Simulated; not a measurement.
# LiMg: tests of the settings

Aim, for LiMg: see how the k-point mesh shifted by half a step moves the results.

Computed with an electronic-structure code (DFT PBE, scalar-relativistic, plane waves, PAW, unless a step's input says otherwise).

## (1) The system as given

Symmetry: Pm-3m, No. 221, cubic system. Conventional cell: a = 3.415 Å, b = 3.415 Å, c = 3.415 Å, α = 90.00°, β = 90.00°, γ = 90.00°. Li (site symmetry m-3m) is surrounded by 8 Mg at 2.96 Å. Mg (site symmetry m-3m) has 8 Li at 2.96 Å as nearest neighbours.

As a file:

```xyz
2
Lattice="3.4153 0.0000 0.0000 0.0000 3.4153 0.0000 0.0000 0.0000 3.4153" Properties=species:S:1:pos:R:3 pbc="T T T"
Li    0.0000    0.0000    0.0000
Mg    1.7077    1.7077    1.7077
```

Source of the structure: the Materials Project (structure only). It is taken as it stands there.

## (2) The base run, which the others are set against

Contents of input.yaml:

```yaml
crystal:
  lattice:
    - [3.415326, 0.0, 0.0]
    - [0.0, 3.415326, 0.0]
    - [0.0, 0.0, 3.415326]
  atoms:
    - { symbol: Li, position: [0.0, 0.0, 0.0] }
    - { symbol: Mg, position: [0.5, 0.5, 0.5] }
basis:
  ecutwfc: 420
kpoints:
  mp_grid: { grid: [12, 12, 12] }
hamiltonian:
  xc: pbe
scf:
  occupations: { method: gaussian, width: 0.1 }
output:
  forces: true
  stress: true
  eigenvalues: true
  populations: true
```

It was run beforehand and gave: -1064.3070 eV/atom at zero smearing, pressure 0.38 GPa, largest force 0.000 eV/Å, no gap on the mesh, in 6 SCF cycles and 1.3 s.

## (3) K-point mesh shifted by half a step: 6×6×6

input.yaml: that of step 2 with these lines changed.

```diff
@@ -11,3 +11,3 @@
 kpoints:
-  mp_grid: { grid: [12, 12, 12] }
+  mp_grid: { grid: [6, 6, 6], shift: [0.5, 0.5, 0.5] }
 hamiltonian:
@@ -20,2 +20 @@
   eigenvalues: true
-  populations: true
```

Log (excerpt; [...] marks lines left out):

```text
Warning: RAYON_NUM_THREADS=2 ignored (pool sized by the plan → 2); use --threads N
[...]
Pseudopotentials: kind: paw
Pseudopotential: Li, paw, valence charge 3, recommended cutoff 420 eV (normal), Li.paw
Pseudopotential: Mg, paw, valence charge 10, recommended cutoff 420 eV (normal), Mg.paw
Functional definition: PBE
[...]
Crystal: 2 atoms, lattice volume = 39.838 Å³
Basis set: ecut = 420 eV, 751 PW (Γ), exchange–correlation on 48×48×48 points (8 copies of the dense FFT grid, shifted against one another)
Bands: 11, of which v1, the nominal top of the filled ones, is band 7 counted from 1 (6 counted from 0)
Symmetry: 48 space group operations
Space group: Pm-3m (ITA 221), of the structure as read, at distance tolerance 3.4e-5 Å
k-points: 10 of 216
[...]
SCF iter   1: F=—  HF=-2128.662393 eV  |F-HF|=—  |Δ(HF+E_count)|=         —  Δρ=5.22e-4  dr2=9.46e-5  ethr=1.77e-3  ⟨swp⟩=5.1  Hψ=656  notcnv=0
[...]
SCF iter   6: F=-2128.662197 eV  HF=-2128.662197 eV  |F-HF|=8.64e-12  |Δ(HF+E_count)|=  1.75e-10  Δρ=1.80e-7  dr2=3.78e-12  ethr=1.00e-12  ⟨swp⟩=2.6  Hψ=386  notcnv=0
[...]
SCF converged after 6 iterations
Free energy (F): -2128.662197 eV
[...]
E sigma→0 (E₀):  -2128.659970 eV
Entropy (-TS):   -0.004454 eV (-2.227 meV/atom)
Fermi energy:    3.612238 eV
[...]
--- Forces (eV/Å), atoms counted from 1 ---
  atom   1  Li    -0.00000000     0.00000000    -0.00000000
  atom   2  Mg     0.00000000     0.00000000    -0.00000000
[...]
--- Stress (GPa, compression-positive) ---
        0.263974      -0.000000       0.000000
        0.000000       0.263974      -0.000000
        0.000000      -0.000000       0.263974
  P = ⅓ Tr σ = 0.2640 GPa (2.640 kbar)
--- Band table (eV; the first three rows and the last of 10) ---
  k-point 0: bands = ["-72.0449", "-42.2817", "-38.7953", "-38.7953", "-38.7953", "-1.5632", "7.4971", "7.4971", "8.7713", "11.6096", "11.6096"]
[...]
```

Run time: 0.34 s. Hardware: 2 threads of an Arm CPU, shared host; peak memory 0.25 GiB.

Result: -1064.3300 eV/atom at zero smearing, pressure 0.26 GPa and no gap on the mesh.

## (4) K-point mesh shifted by half a step set to 8×8×8

input.yaml: that of step 3 with these lines changed.

```diff
@@ -11,3 +11,3 @@
 kpoints:
-  mp_grid: { grid: [6, 6, 6], shift: [0.5, 0.5, 0.5] }
+  mp_grid: { grid: [8, 8, 8], shift: [0.5, 0.5, 0.5] }
 hamiltonian:
```

Log (excerpt; [...] marks lines left out):

```text
Warning: RAYON_NUM_THREADS=2 ignored (pool sized by the plan → 2); use --threads N
[...]
Pseudopotentials: kind: paw
Pseudopotential: Li, paw, valence charge 3, recommended cutoff 420 eV (normal), Li.paw
Pseudopotential: Mg, paw, valence charge 10, recommended cutoff 420 eV (normal), Mg.paw
Functional definition: PBE
[...]
Crystal: 2 atoms, lattice volume = 39.838 Å³
Basis set: ecut = 420 eV, 751 PW (Γ), exchange–correlation on 48×48×48 points (8 copies of the dense FFT grid, shifted against one another)
Bands: 11, of which v1, the nominal top of the filled ones, is band 7 counted from 1 (6 counted from 0)
Symmetry: 48 space group operations
Space group: Pm-3m (ITA 221), of the structure as read, at distance tolerance 3.4e-5 Å
k-points: 20 of 512
[...]
SCF iter   1: F=—  HF=-2128.611000 eV  |F-HF|=—  |Δ(HF+E_count)|=         —  Δρ=5.18e-4  dr2=1.19e-4  ethr=1.77e-3  ⟨swp⟩=5.0  Hψ=1302  notcnv=0
[...]
SCF iter   6: F=-2128.610778 eV  HF=-2128.610778 eV  |F-HF|=2.23e-11  |Δ(HF+E_count)|=  3.13e-10  Δρ=2.74e-7  dr2=9.27e-12  ethr=1.47e-12  ⟨swp⟩=2.4  Hψ=736  notcnv=0
[...]
SCF converged after 6 iterations
Free energy (F): -2128.610778 eV
[...]
E sigma→0 (E₀):  -2128.609259 eV
Entropy (-TS):   -0.003037 eV (-1.519 meV/atom)
Fermi energy:    3.886977 eV
[...]
--- Forces (eV/Å), atoms counted from 1 ---
  atom   1  Li    -0.00000000     0.00000000    -0.00000000
  atom   2  Mg     0.00000000     0.00000000    -0.00000000
[...]
--- Stress (GPa, compression-positive) ---
        0.389319      -0.000000       0.000000
        0.000000       0.389319       0.000000
        0.000000       0.000000       0.389319
  P = ⅓ Tr σ = 0.3893 GPa (3.893 kbar)
--- Band table (eV; the first three rows and the last of 20) ---
  k-point 0: bands = ["-72.0367", "-42.2918", "-38.7869", "-38.7869", "-38.7869", "-1.6659", "7.8811", "7.8811", "8.8307", "11.0141", "11.0141"]
[...]
```

Wall time 0.42 s (2 threads of an Arm CPU, shared host); peak memory 0.26 GiB.

This run gives -1064.3046 eV/atom at zero smearing, pressure 0.39 GPa and no gap on the mesh.

## (5) K-point mesh shifted by half a step set to 10×10×10

input.yaml: that of step 4 with these lines changed.

```diff
@@ -11,3 +11,3 @@
 kpoints:
-  mp_grid: { grid: [8, 8, 8], shift: [0.5, 0.5, 0.5] }
+  mp_grid: { grid: [10, 10, 10], shift: [0.5, 0.5, 0.5] }
 hamiltonian:
```

Log (excerpt; [...] marks lines left out):

```text
Warning: RAYON_NUM_THREADS=2 ignored (pool sized by the plan → 2); use --threads N
[...]
Pseudopotentials: kind: paw
Pseudopotential: Li, paw, valence charge 3, recommended cutoff 420 eV (normal), Li.paw
Pseudopotential: Mg, paw, valence charge 10, recommended cutoff 420 eV (normal), Mg.paw
Functional definition: PBE
[...]
Crystal: 2 atoms, lattice volume = 39.838 Å³
Basis set: ecut = 420 eV, 751 PW (Γ), exchange–correlation on 48×48×48 points (8 copies of the dense FFT grid, shifted against one another)
Bands: 11, of which v1, the nominal top of the filled ones, is band 7 counted from 1 (6 counted from 0)
Symmetry: 48 space group operations
Space group: Pm-3m (ITA 221), of the structure as read, at distance tolerance 3.4e-5 Å
k-points: 35 of 1000
[...]
SCF iter   1: F=—  HF=-2128.614783 eV  |F-HF|=—  |Δ(HF+E_count)|=         —  Δρ=5.10e-4  dr2=9.90e-5  ethr=1.77e-3  ⟨swp⟩=5.1  Hψ=2291  notcnv=0
[...]
SCF iter   6: F=-2128.614578 eV  HF=-2128.614578 eV  |F-HF|=2.90e-10  |Δ(HF+E_count)|=   5.85e-9  Δρ=1.06e-6  dr2=1.37e-10  ethr=5.25e-11  ⟨swp⟩=3.1  Hψ=1309  notcnv=0
[...]
SCF converged after 6 iterations
Free energy (F): -2128.614578 eV
[...]
E sigma→0 (E₀):  -2128.611575 eV
Entropy (-TS):   -0.006006 eV (-3.003 meV/atom)
Fermi energy:    3.759543 eV
[...]
--- Forces (eV/Å), atoms counted from 1 ---
  atom   1  Li    -0.00000000     0.00000000    -0.00000000
  atom   2  Mg     0.00000000    -0.00000000     0.00000000
[...]
--- Stress (GPa, compression-positive) ---
        0.424861      -0.000000       0.000000
       -0.000000       0.424861       0.000000
        0.000000       0.000000       0.424861
  P = ⅓ Tr σ = 0.4249 GPa (4.249 kbar)
--- Band table (eV; the first three rows and the last of 35) ---
  k-point 0: bands = ["-72.0410", "-42.2834", "-38.7912", "-38.7912", "-38.7912", "-1.7140", "8.1216", "8.1216", "8.8594", "10.6740", "10.6740"]
[...]
```

Wall time 0.56 s (2 threads of an Arm CPU, shared host); peak memory 0.27 GiB.

Read-out: -1064.3058 eV/atom at zero smearing, pressure 0.42 GPa and no gap on the mesh.

## (6) The sweep of the k-point mesh shifted by half a step side by side

Energies are per atom, extrapolated to zero smearing, and count from the base run (12×12×12 mesh through Γ, Gaussian smearing of 0.1 eV). Pressure is positive in compression.

| shifted mesh | ΔE (meV/atom) | pressure (GPa) | irreducible points | SCF cycles | CPU time |
| --- | --- | --- | --- | --- | --- |
| 6×6×6 | -23.0 | 0.26 | 10 | 6 | 0.56 s |
| 8×8×8 | 2.34 | 0.39 | 20 | 6 | 0.73 s |
| 10×10×10 | 1.18 | 0.42 | 35 | 6 | 1 s |

The times were taken beside other jobs on the same host; read them as orders of magnitude.

## (7) Results

```
                                                 quantity                    value
largest energy shift, k-point mesh shifted by half a step  -23.0 meV/atom at 6×6×6
```

In words: The densest shifted mesh lands 1.18 meV/atom from the base run.
